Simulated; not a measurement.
# ScSb2P3: what a guessed cell relaxes into, part 3 of 3

Aim: relax a trial structure of ScSb2P3 and see where it ends.

DFT PBE, scalar-relativistic, plane waves, PAW. The steps go on from the part before.

## 6. Final relaxation

The end of the coarse run is made exact in the group found at a tolerance of 0.06 Å and reduced to its primitive cell.

Input file input.yaml:

```yaml
crystal:
  lattice:
    - [5.3058814794, 0.0, 0.0]
    - [-2.6529407397, 4.5950281507, 0.0]
    - [0.0, 0.0, 5.3374816506]
  atoms:
    - { symbol: Sc, position: [0.0, 0.0, 0.0] }
    - { symbol: Sb, position: [0.6666666667, 0.3333333333, 0.0] }
    - { symbol: Sb, position: [0.3333333333, 0.6666666667, 0.0] }
    - { symbol: P, position: [0.5, 0.0, 0.5] }
    - { symbol: P, position: [0.5, 0.5, 0.5] }
    - { symbol: P, position: [0.0, 0.5, 0.5] }
basis:
  ecutwfc: 420
kpoints:
  mp_grid: { grid: [12, 12, 8] }
hamiltonian:
  xc: pbe
scf:
  occupations: { method: gaussian, width: 0.1 }
output:
  forces: true
  stress: true
  eigenvalues: true
  write_density: true
  write_potential: true
  elf: true
  volumetric_format: npy
relax:
  adjacent_minimum: "off"
  f_tol: 0.01
  max_steps: 80
  cell: { stress_tol: 0.05 }
```

The run is started by

```console
dft run input.yaml --threads 1 --pin off --max-ram 2560MiB --backend cpu --events-out ev --progress --plain --runs-dir out
```

Log:

```text
Warning: RAYON_NUM_THREADS=1 ignored (pool sized by the plan → 1); use --threads N
Engine: dft, x86_64-unknown-linux-gnu
Pseudopotentials: kind: paw
Pseudopotential: Sc, paw, valence charge 11, recommended cutoff 420 eV (normal), Sc.paw
Pseudopotential: Sb, paw, valence charge 15, recommended cutoff 420 eV (normal), Sb.paw
Pseudopotential: P, paw, valence charge 5, recommended cutoff 420 eV (normal), P.paw
Functional definition: PBE
  parameter kappa = 0.804
  parameter beta = 0.06672455060314922
  exchange = pbe_x(kappa = kappa, mu = beta*pi^2/3)
  correlation = pbe_c(beta = beta)
Crystal: 6 atoms, lattice volume = 130.131 Å³
Basis set: ecut = 420 eV, 2543 PW (Γ), exchange–correlation on 72×72×72 points (8 copies of the dense FFT grid, shifted against one another)
Bands: 34, of which v1, the nominal top of the filled ones, is band 28 counted from 1 (27 counted from 0)
Symmetry: 24 space group operations
Space group: P6/mmm (ITA 191), of the structure as read, at distance tolerance 5.1e-5 Å
k-points: 95 of 1152
Non-local potential: Sc, projectors of the file, l = 0: 3, l = 1: 2, l = 2: 3, l = 3: 1
Non-local potential: Sb, projectors of the file, l = 0: 2, l = 1: 2, l = 2: 2, l = 3: 2
Non-local potential: P, projectors of the file, l = 0: 2, l = 1: 2, l = 2: 2
PAW form: soft (Blöchl's): semilocal exchange-correlation on the pseudo side does not see the compensation charge
PAW one-centre angular grid: Sc, 590 points (default); XC on 64 Gauss nodes
PAW one-centre angular grid: Sb, 590 points (default); XC on 64 Gauss nodes
PAW one-centre angular grid: P, 110 points (default); XC on 64 Gauss nodes
Initial density: superposition of atomic densities (neutral atoms: chi_scale 0, normalization atom), corrected by the library's trained network
Initial wavefunctions: pseudopotential atomic-orbital guess
Functional: x = pbe(κ = 0.804, μ = 0.2195149727645171), c = pbe(β = 0.06672455060314922)
SCF iter   1: F=—  HF=-17369.711735 eV  |F-HF|=—  |Δ(HF+E_count)|=         —  Δρ=5.74e-3  dr2=1.48e-1  ethr=1.77e-3  ⟨swp⟩=6.8  Hψ=14462  notcnv=0
preconditioner: auto → Kerker (q_TF=auto, 2.371 Å⁻¹)  [metal: Δε(μ)=0.016 eV  Ē_g=6.542 eV  σ=0.100 eV  W_gap=0.09  n_scr=28 (ndim 8)  ℏωp=17.2 eV  f_vac=0.004  D(μ)=2.92/eV (n_scr^D=20)]
SCF iter   2: F=—  HF=-17369.697956 eV  |F-HF|=—  |Δ(HF+E_count)|=   1.38e-2  Δρ=2.85e-3  dr2=4.09e-2  ethr=2.64e-4  ⟨swp⟩=1.3  Hψ=4051  notcnv=0  defer=5
SCF iter   3: F=—  HF=-17369.693489 eV  |F-HF|=—  |Δ(HF+E_count)|=   4.47e-3  Δρ=4.48e-4  dr2=7.62e-4  ethr=7.31e-5  ⟨swp⟩=1.9  Hψ=3401  notcnv=0  defer=5
SCF iter   4: F=—  HF=-17369.693477 eV  |F-HF|=—  |Δ(HF+E_count)|=   1.14e-5  Δρ=1.79e-4  dr2=9.20e-5  ethr=1.36e-6  ⟨swp⟩=2.1  Hψ=4424  notcnv=0  defer=5
SCF iter   5: F=—  HF=-17369.693500 eV  |F-HF|=—  |Δ(HF+E_count)|=   2.26e-5  Δρ=8.83e-5  dr2=3.16e-5  ethr=1.64e-7  ⟨swp⟩=2.4  Hψ=4279  notcnv=0  defer=6
SCF iter   6: F=—  HF=-17369.693510 eV  |F-HF|=—  |Δ(HF+E_count)|=   9.59e-6  Δρ=3.07e-5  dr2=2.35e-6  ethr=5.65e-8  ⟨swp⟩=2.0  Hψ=4244  notcnv=0  defer=6
SCF iter   7: F=—  HF=-17369.693511 eV  |F-HF|=—  |Δ(HF+E_count)|=   1.13e-6  Δρ=8.89e-6  dr2=1.38e-7  ethr=4.19e-9  ⟨swp⟩=2.0  Hψ=4606  notcnv=0  defer=7
SCF iter   8: F=-17369.693511 eV  HF=-17369.693511 eV  |F-HF|=1.97e-9  |Δ(HF+E_count)|=   7.23e-8  Δρ=1.30e-6  dr2=1.46e-9  ethr=1.79e-10  ⟨swp⟩=14.2  Hψ=24048  notcnv=0
SCF 1 converged in 8 iterations: F = -17369.693511 eV  dr2 = 1.46e-9
relax step   1: F+E_penalty+E_count = -17369.69351079 eV  Δ(F+E_penalty+E_count) = +0.000e0 eV  max|allowed force component| = 6.785e-17 eV/Å  Δτ_max = 0.0000 Å  P = -0.031 GPa  Ω = 130.131 Å³  (8 SCF iters, dr2 threshold 1.00e-7 eV, accepted)
Crystal: 6 atoms, lattice volume = 129.826 Å³
Initial density: handed on by an earlier stage of this run
Initial wavefunctions: those handed on with the density
iter 1 solved again at ethr=1.26e-6 eV; its pass at ethr=3.10e-3 eV (dr2=7.07e-4 eV) is discarded
SCF iter   1: F=—  HF=-17369.695084 eV  |F-HF|=—  |Δ(HF+E_count)|=         —  Δρ=4.95e-4  dr2=8.52e-4  ethr=1.26e-6  ⟨swp⟩=3.0  Hψ=17638  notcnv=0
preconditioner: auto → Kerker (q_TF=auto, 2.372 Å⁻¹)  [metal: Δε(μ)=0.011 eV  Ē_g=6.609 eV  σ=0.100 eV  W_gap=0.06  n_scr=28 (ndim 8)  ℏωp=17.2 eV  f_vac=0.005  D(μ)=3.44/eV (n_scr^D=20)]
SCF iter   2: F=—  HF=-17369.694982 eV  |F-HF|=—  |Δ(HF+E_count)|=   1.01e-4  Δρ=2.59e-4  dr2=2.56e-4  ethr=1.26e-6  ⟨swp⟩=1.1  Hψ=3237  notcnv=0
SCF iter   3: F=—  HF=-17369.694934 eV  |F-HF|=—  |Δ(HF+E_count)|=   4.85e-5  Δρ=4.02e-5  dr2=4.63e-6  ethr=4.56e-7  ⟨swp⟩=1.8  Hψ=3572  notcnv=0
iter 4 did not close the SCF: its close was put off for the readings that it lacked (scf_convergence_deferred on its scf_iter line)
SCF iter   4: F=-17369.694932 eV  HF=-17369.694933 eV  |F-HF|=8.85e-8  |Δ(HF+E_count)|=   1.16e-6  Δρ=1.01e-5  dr2=2.08e-7  ethr=8.27e-9  ⟨swp⟩=2.0  Hψ=4415  notcnv=0
iter 5 did not close the SCF: its close was put off for the readings that it lacked (scf_convergence_deferred on its scf_iter line)
SCF iter   5: F=-17369.694932 eV  HF=-17369.694932 eV  |F-HF|=6.91e-9  |Δ(HF+E_count)|=   2.13e-8  Δρ=3.29e-6  dr2=3.00e-8  ethr=3.71e-10  ⟨swp⟩=2.2  Hψ=5086  notcnv=0
SCF iter   6: F=-17369.694932 eV  HF=-17369.694932 eV  |F-HF|=3.97e-10  |Δ(HF+E_count)|=   2.39e-9  Δρ=1.19e-6  dr2=5.30e-9  ethr=5.36e-11  ⟨swp⟩=8.2  Hψ=21262  notcnv=0
SCF 2 converged in 6 iterations: F = -17369.694932 eV  dr2 = 5.30e-9
relax step   2: F+E_penalty+E_count = -17369.69493250 eV  Δ(F+E_penalty+E_count) = -1.422e-3 eV  max|allowed force component| = 7.401e-17 eV/Å  Δτ_max = 0.0000 Å  P = +0.087 GPa  Ω = 129.826 Å³  energy of the carried Pulay correction = +8.206e-5 eV  (6 SCF iters, dr2 threshold 5.32e-7 eV, accepted)
Crystal: 6 atoms, lattice volume = 130.091 Å³
iter 1 solved again at ethr=8.16e-7 eV; its pass at ethr=3.10e-3 eV (dr2=4.57e-4 eV) is discarded
SCF iter   1: F=—  HF=-17369.694976 eV  |F-HF|=—  |Δ(HF+E_count)|=         —  Δρ=3.16e-4  dr2=4.58e-4  ethr=8.16e-7  ⟨swp⟩=2.1  Hψ=16628  notcnv=0
preconditioner: auto → Kerker (q_TF=auto, 2.371 Å⁻¹)  [metal: Δε(μ)=0.010 eV  Ē_g=6.602 eV  σ=0.100 eV  W_gap=0.06  n_scr=28 (ndim 8)  ℏωp=17.2 eV  f_vac=0.005  D(μ)=3.43/eV (n_scr^D=20)]
SCF iter   2: F=—  HF=-17369.694942 eV  |F-HF|=—  |Δ(HF+E_count)|=   3.37e-5  Δρ=1.45e-4  dr2=1.19e-4  ethr=8.16e-7  ⟨swp⟩=1.6  Hψ=3306  notcnv=0
SCF iter   3: F=—  HF=-17369.694926 eV  |F-HF|=—  |Δ(HF+E_count)|=   1.61e-5  Δρ=2.45e-5  dr2=3.04e-6  ethr=2.12e-7  ⟨swp⟩=1.8  Hψ=3365  notcnv=0
SCF iter   4: F=—  HF=-17369.694914 eV  |F-HF|=—  |Δ(HF+E_count)|=   1.26e-5  Δρ=9.56e-6  dr2=3.44e-7  ethr=5.42e-9  ⟨swp⟩=2.0  Hψ=3613  notcnv=0
SCF iter   5: F=—  HF=-17369.694914 eV  |F-HF|=—  |Δ(HF+E_count)|=   7.50e-9  Δρ=4.07e-6  dr2=5.32e-8  ethr=6.15e-10  ⟨swp⟩=2.1  Hψ=4408  notcnv=0
SCF iter   6: F=-17369.694914 eV  HF=-17369.694914 eV  |F-HF|=1.71e-9  |Δ(HF+E_count)|=   8.38e-9  Δρ=1.59e-6  dr2=5.97e-9  ethr=5.57e-11  ⟨swp⟩=10.5  Hψ=21849  notcnv=0
SCF 3 converged in 6 iterations: F = -17369.694914 eV  dr2 = 5.97e-9
relax step   3: F+E_penalty+E_count = -17369.69491364 eV  Δ(F+E_penalty+E_count) = +1.885e-5 eV  max|allowed force component| = 2.220e-16 eV/Å  Δτ_max = 0.0000 Å  P = -0.062 GPa  Ω = 130.091 Å³  energy of the carried Pulay correction = +3.052e-5 eV  (6 SCF iters, dr2 threshold 3.12e-8 eV, accepted)
Crystal: 6 atoms, lattice volume = 129.979 Å³
iter 1 solved again at ethr=1.14e-7 eV; its pass at ethr=3.10e-3 eV (dr2=6.37e-5 eV) is discarded
SCF iter   1: F=—  HF=-17369.694973 eV  |F-HF|=—  |Δ(HF+E_count)|=         —  Δρ=1.17e-4  dr2=6.34e-5  ethr=1.14e-7  ⟨swp⟩=3.0  Hψ=17385  notcnv=0
preconditioner: auto → Kerker (q_TF=auto, 2.371 Å⁻¹)  [metal: Δε(μ)=0.012 eV  Ē_g=6.600 eV  σ=0.100 eV  W_gap=0.07  n_scr=28 (ndim 8)  ℏωp=17.2 eV  f_vac=0.005  D(μ)=3.40/eV (n_scr^D=20)]
SCF iter   2: F=—  HF=-17369.694970 eV  |F-HF|=—  |Δ(HF+E_count)|=   3.06e-6  Δρ=5.43e-5  dr2=1.65e-5  ethr=1.13e-7  ⟨swp⟩=1.6  Hψ=3303  notcnv=0
SCF iter   3: F=—  HF=-17369.694959 eV  |F-HF|=—  |Δ(HF+E_count)|=   1.13e-5  Δρ=8.79e-6  dr2=3.68e-7  ethr=2.95e-8  ⟨swp⟩=1.8  Hψ=3379  notcnv=0
SCF iter   4: F=—  HF=-17369.694960 eV  |F-HF|=—  |Δ(HF+E_count)|=   9.13e-7  Δρ=3.22e-6  dr2=3.90e-8  ethr=6.57e-10  ⟨swp⟩=1.9  Hψ=3636  notcnv=0
iter 5 did not close the SCF: its close was put off for the readings that it lacked (scf_convergence_deferred on its scf_iter line)
SCF iter   5: F=-17369.694960 eV  HF=-17369.694960 eV  |F-HF|=2.22e-10  |Δ(HF+E_count)|=  7.53e-10  Δρ=1.29e-6  dr2=5.50e-9  ethr=6.97e-11  ⟨swp⟩=2.1  Hψ=4153  notcnv=0
SCF iter   6: F=-17369.694960 eV  HF=-17369.694960 eV  |F-HF|=1.89e-10  |Δ(HF+E_count)|=   1.03e-9  Δρ=5.23e-7  dr2=7.05e-10  ethr=9.83e-12  ⟨swp⟩=6.9  Hψ=20419  notcnv=0
SCF 4 converged in 6 iterations: F = -17369.694960 eV  dr2 = 7.05e-10
relax step   4: F+E_penalty+E_count = -17369.69495959 eV  Δ(F+E_penalty+E_count) = -4.594e-5 eV  max|allowed force component| = 7.401e-17 eV/Å  Δτ_max = 0.0000 Å  P = -0.000 GPa  Ω = 129.979 Å³  energy of the carried Pulay correction = +5.281e-5 eV  (6 SCF iters, dr2 threshold 1.28e-8 eV, accepted)
Initial wavefunctions: pseudopotential atomic-orbital guess (no wavefunctions were taken with the density)
iter 1 solved again at ethr=2.83e-7 eV; its pass at ethr=3.10e-3 eV (dr2=1.58e-4 eV) is discarded
SCF iter   1: F=—  HF=-17369.694911 eV  |F-HF|=—  |Δ(HF+E_count)|=         —  Δρ=6.76e-6  dr2=8.60e-9  ethr=2.83e-7  ⟨swp⟩=4.0  Hψ=22503  notcnv=0
eigensolver tolerance schedule: the retry pair's looser diagonalisation over-reported the residual by 18406.99 of it (diagonalisation noise at an unbounded share of the residual, at the tolerance the schedule requests for it); recorded, not acted on — ethr = c·dr2/N_el stays at c = 1.0e-1
preconditioner: auto → Kerker (q_TF=auto, 2.371 Å⁻¹)  [metal: Δε(μ)=0.012 eV  Ē_g=6.601 eV  σ=0.100 eV  W_gap=0.07  n_scr=28 (ndim 8)  ℏωp=17.2 eV  f_vac=0.005  D(μ)=3.41/eV (n_scr^D=20)]
SCF iter   2: F=—  HF=-17369.694906 eV  |F-HF|=—  |Δ(HF+E_count)|=   4.53e-6  Δρ=3.63e-6  dr2=2.77e-9  ethr=1.54e-11  ⟨swp⟩=4.0  Hψ=9252  notcnv=0
SCF iter   3: F=—  HF=-17369.694906 eV  |F-HF|=—  |Δ(HF+E_count)|=   6.37e-9  Δρ=1.36e-6  dr2=5.07e-10  ethr=4.94e-12  ⟨swp⟩=2.1  Hψ=5825  notcnv=0
SCF iter   4: F=—  HF=-17369.694906 eV  |F-HF|=—  |Δ(HF+E_count)|=   1.34e-9  Δρ=1.84e-7  dr2=7.65e-11  ethr=1.00e-12  ⟨swp⟩=2.0  Hψ=4639  notcnv=0
iter 5 did not close the SCF: its close was put off for the readings that it lacked (scf_convergence_deferred on its scf_iter line)
SCF iter   5: F=-17369.694906 eV  HF=-17369.694906 eV  |F-HF|=7.28e-12  |Δ(HF+E_count)|=  4.73e-11  Δρ=8.66e-8  dr2=2.31e-11  ethr=1.00e-12  ⟨swp⟩=1.2  Hψ=3257  notcnv=0
iter 6 did not close the SCF: its close was put off for the readings that it lacked (scf_convergence_deferred on its scf_iter line)
SCF iter   6: F=-17369.694906 eV  HF=-17369.694906 eV  |F-HF|=3.64e-12  |Δ(HF+E_count)|=  7.28e-12  Δρ=2.67e-8  dr2=9.80e-13  ethr=1.00e-12  ⟨swp⟩=1.2  Hψ=3262  notcnv=0
iter 7 did not close the SCF: its close was put off for the readings that it lacked (scf_convergence_deferred on its scf_iter line)
SCF iter   7: F=-17369.694906 eV  HF=-17369.694906 eV  |F-HF|=0.00e0  |Δ(HF+E_count)|=  7.28e-12  Δρ=9.83e-9  dr2=1.10e-13  ethr=1.00e-12  ⟨swp⟩=1.0  Hψ=3232  notcnv=0
iter 8 did not close the SCF: its close was put off for the readings that it lacked (scf_convergence_deferred on its scf_iter line)
SCF iter   8: F=-17369.694906 eV  HF=-17369.694906 eV  |F-HF|=0.00e0  |Δ(HF+E_count)|=  3.64e-12  Δρ=2.55e-9  dr2=9.49e-15  ethr=1.00e-12  ⟨swp⟩=1.1  Hψ=3239  notcnv=0
SCF iter   9: F=-17369.694906 eV  HF=-17369.694906 eV  |F-HF|=0.00e0  |Δ(HF+E_count)|=  3.64e-12  Δρ=1.23e-9  dr2=1.47e-15  ethr=1.00e-12  ⟨swp⟩=4.7  Hψ=11541  notcnv=0
SCF 5 converged in 9 iterations: F = -17369.694906 eV  dr2 = 1.47e-15
relax step   5: F+E_penalty+E_count = -17369.69490604 eV  Δ(F+E_penalty+E_count) = +5.355e-5 eV  max|allowed force component| = 1.480e-16 eV/Å  Δτ_max = 0.0000 Å  P = +0.000 GPa  Ω = 129.979 Å³  stress off target by 5.88e-4 GPa  SCF on the basis re-selected at this cell (its energy is not comparable with the rows above)  (9 SCF iters)
basis re-selected at this cell: Δ(F+E_penalty+E_count) = +5.355e-5 eV, ΔP = +0.000 GPa vs the last step (what re-selecting the basis moved, of the pressure what is left beyond the Pulay correction that the steps carried, after the strain that the cell walked since its last selection, with what the two solves' SCF thresholds leave and, on support functions, any second-order correction that the steps lacked; it is no measure of the basis error at this ecutwfc). This SCF's stress stands 5.88e-4 GPa from its target on what of the cell is left free (relax.cell.stress_tol is 5.00e-2 GPa) and its largest allowed force component is 1.48e-16 eV/Å (relax.f_tol is 1.00e-2 eV/Å): within both
SCF converged after 9 iterations
Free energy (F): -17369.694906 eV
Harris-Foulkes:  -17369.694906 eV  (|F-HF|=0.00e0)
Internal energy: -17369.677862 eV  (E = F + TS)
E sigma→0 (E₀):  -17369.686384 eV
Entropy (-TS):   -0.017044 eV (-2.841 meV/atom)
Fermi energy:    10.181570 eV
--- Per-component energies (eV) ---
  E_band       = -438.566146
  E_kinetic    = 880.230006
  E_local      = -4626.637379  (includes V_loc(G=0)·N_el)
  E_nonlocal   = 909.588604
  E_hartree    = 2014.000850
  E_xc         = -564.027712
  E_vxc        = -502.132349  (∫ρ·V_xc dr)
  E_paw        = -11814.175922  (= ΣΔE_a)
  E_vpaw       = -1127.616746  (= ΣTr[D̂ρ^β])
  E_aug_tail   = 0.000018  (compensation charges beyond the density's cutoff)
  E_ewald      = -4168.656327
  E_smearing   = -0.017044  (= −TS)
  E_closure    = 0.000000  (closes the sum)
  Σ components = -17369.694906   (vs F -17369.694906, Δ=0.00e0)
--- Forces (eV/Å), atoms counted from 1 ---
  atom   1  Sc     0.00000000     0.00000000     0.00000000
  atom   2  Sb     0.00000000    -0.00000000     0.00000000
  atom   3  Sb    -0.00000000     0.00000000     0.00000000
  atom   4  P      0.00000000     0.00000000     0.00000000
  atom   5  P      0.00000000    -0.00000000     0.00000000
  atom   6  P     -0.00000000     0.00000000     0.00000000
  max |Σ_I F_I| component: 1.85e-17 eV/Å
--- Stress (GPa, compression-positive) ---
        0.000310       0.000000       0.000000
       -0.000000       0.000310       0.000000
        0.000000       0.000000      -0.000588
  P = ⅓ Tr σ = 0.0000 GPa (0.000 kbar)
--- Band table (eV; the first three rows and the last of 95) ---
  k-point 0: bands = ["-40.1181", "-19.0436", "-18.9857", "-18.9857", "-18.9773", "-18.9680", "-18.9461", "-18.9461", "-18.9322", "-18.9322", "-18.9257", "-18.9257", "-18.5627", "-18.5627", "-3.7582", "0.3221", "1.5457", "1.5457", "1.8798", "3.7238", "5.6000", "6.0133", "6.0133", "6.9562", "6.9562", "9.1383", "9.1383", "9.2754", "10.4197", "10.8197", "10.8197", "10.8293", "10.8293", "12.3894"]
  k-point 1: bands = ["-40.1181", "-19.0435", "-18.9857", "-18.9857", "-18.9773", "-18.9680", "-18.9461", "-18.9461", "-18.9322", "-18.9322", "-18.9257", "-18.9257", "-18.5627", "-18.5627", "-3.6906", "-0.0324", "1.5825", "1.5825", "1.9569", "4.2409", "5.2466", "6.0387", "6.0387", "6.6126", "6.6126", "9.5728", "9.5728", "9.7790", "10.3578", "10.3578", "10.5095", "11.2126", "11.2126", "12.3558"]
  k-point 2: bands = ["-40.1181", "-19.0432", "-18.9858", "-18.9858", "-18.9775", "-18.9678", "-18.9461", "-18.9461", "-18.9322", "-18.9322", "-18.9257", "-18.9257", "-18.5627", "-18.5627", "-3.4975", "-0.7294", "1.6777", "1.6777", "2.1876", "4.5209", "5.4286", "6.0196", "6.0196", "6.1033", "6.1033", "9.9098", "9.9098", "10.3957", "10.3957", "10.7497", "10.9346", "11.4681", "11.4681", "12.0858"]
  k-point 94: bands = ["-40.1180", "-19.0238", "-19.0238", "-19.0194", "-18.9695", "-18.9662", "-18.9662", "-18.9485", "-18.9417", "-18.9042", "-18.9042", "-18.8214", "-18.6053", "-18.6053", "-1.5928", "-1.5928", "-0.0465", "-0.0465", "1.1985", "4.3990", "6.9247", "6.9247", "7.7838", "8.5008", "8.5008", "9.9231", "9.9231", "10.0485", "10.0485", "10.5291", "11.5531", "11.5531", "11.6115", "11.9272"]
--- Relaxed structure (4 steps of the walk, 4 accepted, 1 SCFs on fresh bases) ---
  F+E_penalty+E_count = -17369.69490604 eV   max|allowed force component| = 1.480e-16 eV/Å   (the final SCF, on the basis selected at the relaxed cell)
  cell:  # Å, volume = 129.9788 Å³
    - [5.317650438218485, 0.0, 0.0]
    - [-2.6588252191092425, 4.60522036794266, 0.0]
    - [0.0, 0.0, 5.307648568542285]
  atoms:
    - { symbol: Sc, position: [-1.452427247108475e-35, 9.896206164169699e-36, 0.0] }
    - { symbol: Sb, position: [0.6666666666666667, 0.3333333333333333, 0.0] }
    - { symbol: Sb, position: [0.3333333333333333, 0.6666666666666667, 0.0] }
    - { symbol: P, position: [0.5, 1.1642595487258484e-36, 0.49999999999999994] }
    - { symbol: P, position: [0.5, 0.5, 0.49999999999999994] }
    - { symbol: P, position: [0.0, 0.5, 0.49999999999999994] }
```

Wall time 1.7 min (1 thread of AMD EPYC 7R43 (Zen 3), shared host); peak memory 0.68 GiB.

Relaxation path:

```
step  energy from step 1 (eV/cell)  largest force component (eV/Å)  pressure (GPa)  volume (Å³)
   1                        0.0000                          0.0000           -0.03       130.13
   2                       -0.0014                          0.0000            0.09       129.83
   3                       -0.0014                          0.0000           -0.06       130.09
   4                       -0.0014                          0.0000            0.00       129.98
   5                       -0.0014                          0.0000            0.00       129.98
```

Step 1 is the start. Step 5 repeats the geometry before it on a plane-wave basis chosen anew for that cell, so its energy need not be comparable with the rows above.

|  | before | after | change |
| --- | --- | --- | --- |
| a (Å) | 5.306 | 5.318 | +0.2 % |
| b (Å) | 5.306 | 5.318 | +0.2 % |
| c (Å) | 5.337 | 5.308 | -0.6 % |
| volume (Å³/atom) | 21.69 | 21.66 | -0.1 % |
| shortest distance (Å) | 2.653 | 2.659 | +0.2 % |
| space group (0.01 Å) | P6/mmm | P6/mmm | same |

Forces and stress were held to the start's 24 operations: a distortion of lower symmetry was not tested.

Density in a lattice plane of the grid's cell (edges 5.32 and 5.32 Å, at 0.000 of the third edge), which holds Sc and Sb.

Values in e/Å³, 12 rows by 12 columns:
```
 5.32  1.58  0.25  0.20  0.28  0.36  0.36  0.27  0.20  0.24  1.49  5.20
 0.83  0.25  0.23  0.40  0.89  1.41  0.82  0.39  0.22  0.23  0.74  1.49
 0.17  0.20  0.40  1.51  7.81  7.29  1.43  0.39  0.20  0.17  0.23  0.24
 0.18  0.28  0.89  7.81 23.11  7.81  0.89  0.28  0.18  0.20  0.22  0.20
 0.21  0.36  1.41  7.29  7.81  1.49  0.38  0.22  0.28  0.39  0.39  0.27
 0.23  0.36  0.82  1.43  0.89  0.38  0.25  0.38  0.89  1.43  0.82  0.36
 0.21  0.27  0.39  0.39  0.28  0.22  0.38  1.49  7.81  7.29  1.41  0.36
 0.18  0.20  0.22  0.20  0.18  0.28  0.89  7.81 23.11  7.81  0.89  0.28
 0.17  0.24  0.23  0.17  0.20  0.39  1.43  7.29  7.81  1.51  0.40  0.20
 0.83  1.49  0.74  0.23  0.22  0.39  0.82  1.41  0.89  0.40  0.23  0.25
 5.32  5.20  1.49  0.24  0.20  0.27  0.36  0.36  0.28  0.20  0.25  1.58
 7.42  5.32  0.83  0.17  0.18  0.21  0.23  0.21  0.18  0.17  0.83  5.32
```
Columns run along the first of these edges and rows up along the second, over one cell in 12 and 12 even steps from the bottom left corner. Atoms in the plane (fractional): Sc at (1.00, 0.00), Sb at (0.67, 0.33), Sb at (0.33, 0.67).

ELF in the same plane.

Ten even steps from '0' (0.00) to '9' (0.73):
```
479632456555555653237974
996325776555567763248999
842368865444567874236999
223687643223457873223444
236875310001457863222222
457753100001457754444444
556542000013566556788765
455541000134555567888775
455542112345545666666665
455554444554445544445555
456666666654554321124555
457788876555543100014555
556788765566531000024565
444444445775410000135775
222222236875410001357863
244432237875432234678632
899963247876544456886324
999984236776555567752369
447973235655555565423697
038952245544444554225983
```
Columns run along the first of these edges and rows up along the second, over one cell in 24 and 20 even steps from the bottom left corner. Atoms in the plane (fractional): Sc at (1.00, 0.00), Sb at (0.67, 0.33), Sb at (0.33, 0.67).

Both are smooth fields of the valence electrons: close to the nuclei they are not physical.

Maxima of ELF outside the ion cores: 0.84 beside P, off the lines to its neighbours, 0.8 Å from P; 0.84 in the shell around P, 0.7 Å from P; 0.66 on the Sb–Sc line, 1.4 Å from Sb.

## 7. Results

What follows sums up all 3 parts. Changes of volume or cell count from the first structure of part 1.

| quantity | value |
| --- | --- |
| symmetry at the end (tolerance 0.05 Å) | space group P6/mmm (No. 191) |
| conventional cell | a = 5.318 Å, b = 5.318 Å, c = 5.308 Å, α = 90.00°, β = 90.00°, γ = 120.00° |
| volume | 21.66 Å³/atom |
| energy over the elements, black P | +0.35 eV/atom |
| gap on the mesh | none (metal) |

**Reading.** The space group P6/mmm (No. 191) is kept, and the volume per atom shrinks by 9.7 % from the first guess. The formation energy is positive, so the separate elements lie lower. No finished test with a distortion of lower symmetry is shown, so the end may be a saddle point. Spin-orbit coupling is left out for Sb. Other magnetic orders were not searched.
